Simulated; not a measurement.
# C₂H₇InSe: trial inputs and their diagnosis

6 inputs were typed for C₂H₇InSe. Each is run as it stands; the log then has to tell whether the result can be used.

Method: the settings change from run to run; program: unnamed code, Gaussian basis.

**1. The relaxed structure**

The structure was relaxed beforehand with PBE0-D4 in a triple-zeta def2 set. In takes a core potential in def2 sets; no spin-orbit term is included.

SMILES `[CH3][In]([CH3])[SeH]`, 11 atoms, charge 0, spin multiplicity 1.

Atoms are counted from 1 here; the program's logs count them from 0.

Bond lengths: C1–In2 2.148 Å, C1–H5 1.089 Å, C1–H6 1.092 Å, C1–H7 1.091 Å, In2–C3 2.148 Å, In2–Se4 2.530 Å, C3–H8 1.090 Å, C3–H9 1.091 Å, C3–H10 1.092 Å, Se4–H11 1.469 Å. Angles: In2–C1–H5 110.5°, In2–C1–H6 109.9°, In2–C1–H7 110.0°, H5–C1–H6 109.1°, H5–C1–H7 109.2°, H6–C1–H7 108.1°, C1–In2–C3 130.7°, C1–In2–Se4 113.9°, C3–In2–Se4 115.4°, In2–C3–H8 111.4°, In2–C3–H9 109.8°, In2–C3–H10 109.1°, H8–C3–H9 109.4°, H8–C3–H10 108.8°, H9–C3–H10 108.3°, In2–Se4–H11 92.9°.

**2. Attempt 1**

File in.yaml:

```yaml
crystal:
  periodic: [false, false, false]
  atoms:
    - {symbol: C, position_ang: [1.039998, 1.773495, -0.971585]}
    - {symbol: In, position_ang: [0.051503, -0.119279, -0.143564]}
    - {symbol: C, position_ang: [-1.294168, -0.581341, 1.363815]}
    - {symbol: Se, position_ang: [1.013745, -2.062965, -1.403599]}
    - {symbol: H, position_ang: [1.908281, 1.550304, -1.610962]}
    - {symbol: H, position_ang: [1.476150, 2.152777, -0.040675]}
    - {symbol: H, position_ang: [0.118353, 2.484700, -1.054260]}
    - {symbol: H, position_ang: [-1.777591, 0.233084, 1.605683]}
    - {symbol: H, position_ang: [-1.948105, -1.397769, 0.906324]}
    - {symbol: H, position_ang: [-0.786922, -1.034146, 2.240067]}
    - {symbol: H, position_ang: [0.263226, -3.122919, -0.816801]}
basis:
  gaussian: {orbitals: def2-mTZVP, fitting: {mean_field: cc-pVTZ-jkfit}}
hamiltonian: {xc: {name: wB97X}}
```

Command:

```
dft run in.yaml --threads 4 --pin off --events-out ev --progress --plain --max-ram 10444MiB
```

Log:

```text
Functional definition: wB97X
  name "wB97X"
  cite "Chai & Head-Gordon, J. Chem. Phys. 128, 084106 (2008) doi:10.1063/1.2834918"
  cite "Becke, J. Chem. Phys. 107, 8554 (1997) doi:10.1063/1.475007"
  parameter omega = 0.3/bohr
  parameter cx = 0.157706
  parameter cx1 = 0.726479
  parameter cx2 = 1.04760
  parameter cx3 = -5.70635
  parameter cx4 = 13.2794
  parameter css1 = -4.33879
  parameter css2 = 18.2308
  parameter css3 = -31.7430
  parameter css4 = 17.2901
  parameter cos1 = 2.37031
  parameter cos2 = -11.3995
  parameter cos3 = 6.58405
  parameter cos4 = -3.78132
  # The coefficients of nought are those of the uniform gas.
  exchange = spin_sum(e_x_unif_sr(omega)*poly(b97_u_x, 1 - cx, cx1, cx2, cx3, cx4)) + cx*exact_x_sr(omega)
      + exact_x_lr(omega)
  correlation = spin_sum(e_c_pw_same_spin*poly(b97_u_same, 1, css1, css2, css3, css4))
      + integral(e_c_pw_opposite_spin*poly(b97_u_opposite, 1, cos1, cos2, cos3, cos4))
Error: <dir> the basis set cc-pVTZ-JKFIT has no functions for In
```

It took 0.1 s on 4 threads of Arm Neoverse V2, shared host.

**Diagnosis.** The program refused the input. The fitting set named has no entry for an element of this molecule. Cure: leave the fitting key out, or name a set that covers all elements and suits the basis. Its coordinates are also moved off the relaxed structure.

**3. Attempt 2**

File in.yaml:

```yaml
crystal:
  periodic: [false, false, false]
  atoms:
    - {symbol: C, position_ang: [0.999973, 1.759064, -0.793460]}
    - {symbol: In, position_ang: [0.161422, -0.130735, -0.212668]}
    - {symbol: C, position_ang: [-1.281098, -0.616609, 1.303128]}
    - {symbol: Se, position_ang: [1.048116, -2.095272, -1.537446]}
    - {symbol: H, position_ang: [1.696013, 1.629654, -1.621413]}
    - {symbol: H, position_ang: [1.528201, 2.206329, 0.050604]}
    - {symbol: H, position_ang: [0.205021, 2.442396, -1.097433]}
    - {symbol: H, position_ang: [-1.840855, 0.265054, 1.615903]}
    - {symbol: H, position_ang: [-1.972634, -1.370572, 0.925590]}
    - {symbol: H, position_ang: [-0.762461, -1.029994, 2.170539]}
    - {symbol: H, position_ang: [0.218302, -3.059324, -0.803335]}
basis:
  gaussian: {orbitals: ANO-RCC-VTZP, fitting: {mean_field: cc-pVTZ-jkfit}}
total_charge: -1
magnetization: {spin_polarized: true, initial_magnetization: 1}
hamiltonian: {xc: {name: LC-wPBE}}
accuracy: high
scf: {lower_state_search: light}
```

The command is unchanged.

Log:

```text
Functional definition: LC-wPBE
  name "LC-wPBE"
  cite "Vydrov & Scuseria, J. Chem. Phys. 125, 234109 (2006) doi:10.1063/1.2409292"
  cite "Heyd & Scuseria, J. Chem. Phys. 120, 7274 (2004) doi:10.1063/1.1668634"
  cite "Ernzerhof & Perdew, J. Chem. Phys. 109, 3313 (1998) doi:10.1063/1.476928"
  cite "Perdew, Burke & Ernzerhof, Phys. Rev. Lett. 77, 3865 (1996) doi:10.1103/PhysRevLett.77.3865"
  parent pbe
  parameter omega = 0.4/bohr
  exchange = pbe_x_sr(omega) + exact_x_lr(omega)
  correlation = pbe_c
Error: <dir> the basis set cc-pVTZ-JKFIT has no functions for In
```

Wall time 0.15 s (4 threads of Arm Neoverse V2, shared host).

What is wrong: The program refused the input. The fitting set named has no entry for an element of this molecule. Cure: leave the fitting key out, or name a set that covers all elements and suits the basis. The input also asks for charge -1 and multiplicity 2, not those of the species named; set them back first.

**4. Attempt 3**

File in.yaml:

```yaml
crystal:
  periodic: [false, false, false]
  atoms:
    - {symbol: C, position_ang: [0.999973, 1.759064, -0.793460]}
    - {symbol: In, position_ang: [0.161422, -0.130735, -0.212668]}
    - {symbol: C, position_ang: [-1.281098, -0.616609, 1.303128]}
    - {symbol: Se, position_ang: [1.048116, -2.095272, -1.537446]}
    - {symbol: H, position_ang: [1.696013, 1.629654, -1.621413]}
    - {symbol: H, position_ang: [1.528201, 2.206329, 0.050604]}
    - {symbol: H, position_ang: [0.205021, 2.442396, -1.097433]}
    - {symbol: H, position_ang: [-1.840855, 0.265054, 1.615903]}
    - {symbol: H, position_ang: [-1.972634, -1.370572, 0.925590]}
    - {symbol: H, position_ang: [-0.762461, -1.029994, 2.170539]}
    - {symbol: H, position_ang: [0.218302, -3.059324, -0.803335]}
basis:
  gaussian: {orbitals: def2-TZVPP, fitting: {mean_field: cc-pVTZ-jkfit}}
hamiltonian: {xc: {name: wB97X-V}}
scf: {lower_state_search: full}
output: {forces: true}
```

Launched as before.

Log:

```text
Functional definition: wB97X-V
  name "wB97X-V"
  cite "Mardirossian & Head-Gordon, Phys. Chem. Chem. Phys. 16, 9904 (2014) doi:10.1039/C3CP54374A"
  cite "Becke, J. Chem. Phys. 107, 8554 (1997) doi:10.1063/1.475007"
  cite "Vydrov & Van Voorhis, J. Chem. Phys. 133, 244103 (2010) doi:10.1063/1.3521275"
  parameter omega = 0.3/bohr
  parameter cx = 0.167
  parameter cx1 = 0.603
  parameter cx2 = 1.194
  parameter css0 = 0.556
  parameter css1 = -0.257
  parameter cos0 = 1.219
  parameter cos1 = -1.850
  parameter b = 6.0
  parameter c = 0.01
  exchange = spin_sum(e_x_unif_sr(omega)*poly(b97_u_x, 1 - cx, cx1, cx2)) + cx*exact_x_sr(omega) + exact_x_lr(omega)
  correlation = spin_sum(e_c_pw_same_spin*poly(b97_u_same, css0, css1))
      + integral(e_c_pw_opposite_spin*poly(b97_u_opposite, cos0, cos1)) + vv10(b, c)
Error: <dir> the basis set cc-pVTZ-JKFIT has no functions for In
```

Wall time 0.1 s (4 threads of Arm Neoverse V2, shared host).

What is wrong: The program refused the input. The fitting set named has no entry for an element of this molecule. Cure: leave the fitting key out, or name a set that covers all elements and suits the basis.

**5. Attempt 4**

File in.yaml:

```yaml
crystal:
  periodic: [false, false, false]
  atoms:
    - {symbol: C, position_ang: [0.999973, 1.759064, -0.793460]}
    - {symbol: In, position_ang: [0.161422, -0.130735, -0.212668]}
    - {symbol: C, position_ang: [-1.281098, -0.616609, 1.303128]}
    - {symbol: Se, position_ang: [1.048116, -2.095272, -1.537446]}
    - {symbol: H, position_ang: [1.696013, 1.629654, -1.621413]}
    - {symbol: H, position_ang: [1.528201, 2.206329, 0.050604]}
    - {symbol: H, position_ang: [0.205021, 2.442396, -1.097433]}
    - {symbol: H, position_ang: [-1.840855, 0.265054, 1.615903]}
    - {symbol: H, position_ang: [-1.972634, -1.370572, 0.925590]}
    - {symbol: H, position_ang: [-0.762461, -1.029994, 2.170539]}
    - {symbol: H, position_ang: [0.218302, -3.059324, -0.803335]}
basis:
  gaussian: {orbitals: def2-SVP}
total_charge: -2
hamiltonian: {xc: {name: PBE0}, pseudopotentials: {relativity: none}}
output: {forces: true}
```

Same command.

Log:

```text
Functional definition: PBE0
  name "PBE0"
  cite "Adamo & Barone, J. Chem. Phys. 110, 6158 (1999) doi:10.1063/1.478522"
  cite "Perdew, Burke & Ernzerhof, Phys. Rev. Lett. 77, 3865 (1996) doi:10.1103/PhysRevLett.77.3865"
  parent pbe
  parameter a = 0.25
  parameter kappa = 0.804
  parameter beta = 0.06672455060314922
  exchange = (1 - a)*pbe_x(kappa = kappa, mu = beta*pi^2/3) + a*exact_x
  correlation = pbe_c(beta = beta)
1305 factors; integrals over basis functions are off by at most 1.1e-3 eV
mean field evaluation 1: about -72680.9757 eV, gradient 3.8e1 eV
mean field evaluation 2: about -72675.6380 eV, gradient 5.8e1 eV
mean field evaluation 4: about -72685.8215 eV, gradient 2.0e0 eV
mean field evaluation 8: about -72685.9314 eV, gradient 2.0e-1 eV
mean field evaluation 16: about -72685.9315 eV, gradient 2.1e-3 eV
mean field evaluation 32: about -72684.8328 eV, gradient 5.4e-1 eV
mean field -72685.93154722 eV, -2671.1587160663 hartree, gradient 4.3e-5 eV, S^2 0.000000; 3 other end points of the search recorded, 0 dependent functions left out
the calculation of the forces begins
reference -72685.93158171 eV, -2671.1587173340 hartree; 38, 38 occupied and 83, 83 virtual orbitals, 1305 factors
Total energy: -72685.93158171 eV, -2671.1587173340 hartree
Atom 0 at     0.999973     1.759064    -0.793460 Å, force    -0.029745     0.855210     0.216522 eV/Å
Atom 1 at     0.161422    -0.130735    -0.212668 Å, force    -0.351472     0.902346     0.488504 eV/Å
Atom 2 at    -1.281098    -0.616609     1.303128 Å, force    -0.025784    -0.554119     0.661250 eV/Å
Atom 3 at     1.048116    -2.095272    -1.537446 Å, force     0.772834    -1.599138    -1.106363 eV/Å
Atom 4 at     1.696013     1.629654    -1.621413 Å, force     0.296945    -0.046535    -0.357816 eV/Å
Atom 5 at     1.528201     2.206329     0.050604 Å, force     0.275281     0.165990     0.055504 eV/Å
Atom 6 at     0.205021     2.442396    -1.097433 Å, force    -0.097972     0.275707    -0.242366 eV/Å
Atom 7 at    -1.840855     0.265054     1.615903 Å, force    -0.292424     0.358900     0.092955 eV/Å
Atom 8 at    -1.972634    -1.370572     0.925590 Å, force    -0.380720    -0.185058    -0.095682 eV/Å
Atom 9 at    -0.762461    -1.029994     2.170539 Å, force    -0.102574    -0.057756     0.282051 eV/Å
Atom 10 at     0.218302    -3.059324    -0.803335 Å, force    -0.064368    -0.115548     0.005441 eV/Å
Dipole moment:     0.121374    -0.454424    -0.215464 e Å
```

It took 3.3 s on 4 threads of Arm Neoverse V2, shared host.

What is wrong: It ended without an error, which proves nothing about the input. The charge is far from anything that the molecule holds. It asks for charge -2; the species has 0. Its energy belongs to another ion. Cure: type the charge that the molecule really has.

**6. Attempt 5**

File in.yaml:

```yaml
crystal:
  periodic: [false, false, false]
  atoms:
    - {symbol: C, position_ang: [0.959974, 1.688701, -0.761721]}
    - {symbol: In, position_ang: [0.154965, -0.125505, -0.204161]}
    - {symbol: C, position_ang: [-1.229854, -0.591944, 1.251003]}
    - {symbol: Se, position_ang: [1.006191, -2.011461, -1.475948]}
    - {symbol: H, position_ang: [1.628173, 1.564467, -1.556556]}
    - {symbol: H, position_ang: [1.467073, 2.118076, 0.048580]}
    - {symbol: H, position_ang: [0.196820, 2.344700, -1.053536]}
    - {symbol: H, position_ang: [-1.767221, 0.254451, 1.551267]}
    - {symbol: H, position_ang: [-1.893729, -1.315749, 0.888567]}
    - {symbol: H, position_ang: [-0.731962, -0.988794, 2.083717]}
    - {symbol: H, position_ang: [0.209570, -2.936951, -0.771202]}
basis:
  gaussian: {orbitals: def2-TZVP, point_charges: [{charge: 0.50, position_ang: [5.511, 0.200, -0.852]}]}
hamiltonian: {xc: {name: B3LYP5}}
scf: {lower_state_search: full}
smearing: {width: 0.1}
```

The command is unchanged.

Log:

```text
Error: YAML parse error: error: line 19 column 1: unknown field `smearing`, expected one of crystal, accuracy, basis, kpoints, hamiltonian, magnetization, projection, total_charge, correlation, batch, efield, external_charges, scf, relax, neb, saddle, md, ramp, phonons, dielectric, real_time, elastic, magnetic_configurations, gw, evaluate, workflow, output, checkpoint, execution
  --> <input>:19:1
   |
17 | hamiltonian: {xc: {name: B3LYP5}}
18 | scf: {lower_state_search: full}
19 | smearing: {width: 0.1}
   | ^ unknown field `smearing`, expected one of crystal, accuracy, basis, kpoints, hamiltonian, magnetization, projection, total_charge, correlation, batch, efield, external_charges, scf, relax, neb, saddle, md, ramp, phonons, dielectric, real_time, elastic, magnetic_configurations, gw, evaluate, workflow, output, checkpoint, execution
```

Run time: 0.05 s. Hardware: 4 threads of Arm Neoverse V2, shared host.

**Diagnosis.** The program refused the input. The input holds a key that doesn't belong there. Its coordinates are also moved off the relaxed structure (shortest distance 1.05 Å, against 1.09 Å), and have to be restored too. Fix: remove the key, or spell it as the input reference has it, and remove the point charge.

**7. Attempt 6**

File in.yaml:

```yaml
crystal:
  periodic: [false, false, false]
  atoms:
    - {symbol: C, position_ang: [0.999973, 1.759064, -0.793460]}
    - {symbol: In, position_ang: [0.161422, -0.130735, -0.212668]}
    - {symbol: C, position_ang: [-1.281098, -0.616609, 1.303128]}
    - {symbol: Se, position_ang: [1.048116, -2.095272, -1.537446]}
    - {symbol: H, position_ang: [1.696013, 1.629654, -1.621413]}
    - {symbol: H, position_ang: [1.528201, 2.206329, 0.050604]}
    - {symbol: H, position_ang: [0.205021, 2.442396, -1.097433]}
    - {symbol: H, position_ang: [-1.840855, 0.265054, 1.615903]}
    - {symbol: H, position_ang: [-1.972634, -1.370572, 0.925590]}
    - {symbol: H, position_ang: [-0.762461, -1.029994, 2.170539]}
    - {symbol: H, position_ang: [0.218302, -3.059324, -0.803335]}
basis:
  gaussian: {orbitals: def2-SVP}
hamiltonian: {xc: {name: r2SCAN50}, dispersion: d4}
smearing: {width: 0.1}
output: {forces: true}
```

Launched as before.

Log:

```text
Error: YAML parse error: error: line 18 column 1: unknown field `smearing`, expected one of crystal, accuracy, basis, kpoints, hamiltonian, magnetization, projection, total_charge, correlation, batch, efield, external_charges, scf, relax, neb, saddle, md, ramp, phonons, dielectric, real_time, elastic, magnetic_configurations, gw, evaluate, workflow, output, checkpoint, execution
  --> <input>:18:1
   |
16 |   gaussian: {orbitals: def2-SVP}
17 | hamiltonian: {xc: {name: r2SCAN50}, dispersion: d4}
18 | smearing: {width: 0.1}
   | ^ unknown field `smearing`, expected one of crystal, accuracy, basis, kpoints, hamiltonian, magnetization, projection, total_charge, correlation, batch, efield, external_charges, scf, relax, neb, saddle, md, ramp, phonons, dielectric, real_time, elastic, magnetic_configurations, gw, evaluate, workflow, output, checkpoint, execution
19 | output: {forces: true}
   |
```

Run time: 0.05 s. Hardware: 4 threads of Arm Neoverse V2, shared host.

What is wrong: Refused before any calculation. The input holds a key that doesn't belong there. To mend it, remove the key, or spell it as the input reference has it.

**8. Summary**

| attempt | level | ended | cause | time |
| --- | --- | --- | --- | --- |
| 1 | wB97X/def2-mTZVP | refused | the fitting set named has no entry for an element of this molecule | 0.1 s |
| 2 | LC-wPBE/ANO-RCC-VTZP | refused | the fitting set named has no entry for an element of this molecule | 0.15 s |
| 3 | wB97X-V/def2-TZVPP | refused | the fitting set named has no entry for an element of this molecule | 0.1 s |
| 4 | PBE0/def2-SVP | converged | the charge is far from anything that the molecule holds | 3.3 s |
| 5 | B3LYP5/def2-TZVP | refused | the input holds a key that doesn't belong there | 0.05 s |
| 6 | r2SCAN50/def2-SVP | refused | the input holds a key that doesn't belong there | 0.05 s |

**Reading.** 5 refused, 1 converged. A refusal costs next to no computing time. The dangerous case is the input that converges on a wrong geometry, charge, spin, basis or grid: often only a look at the input shows it.

A small anion of this charge may not be bound in the gas phase; the finite basis can hold electrons that would leave.
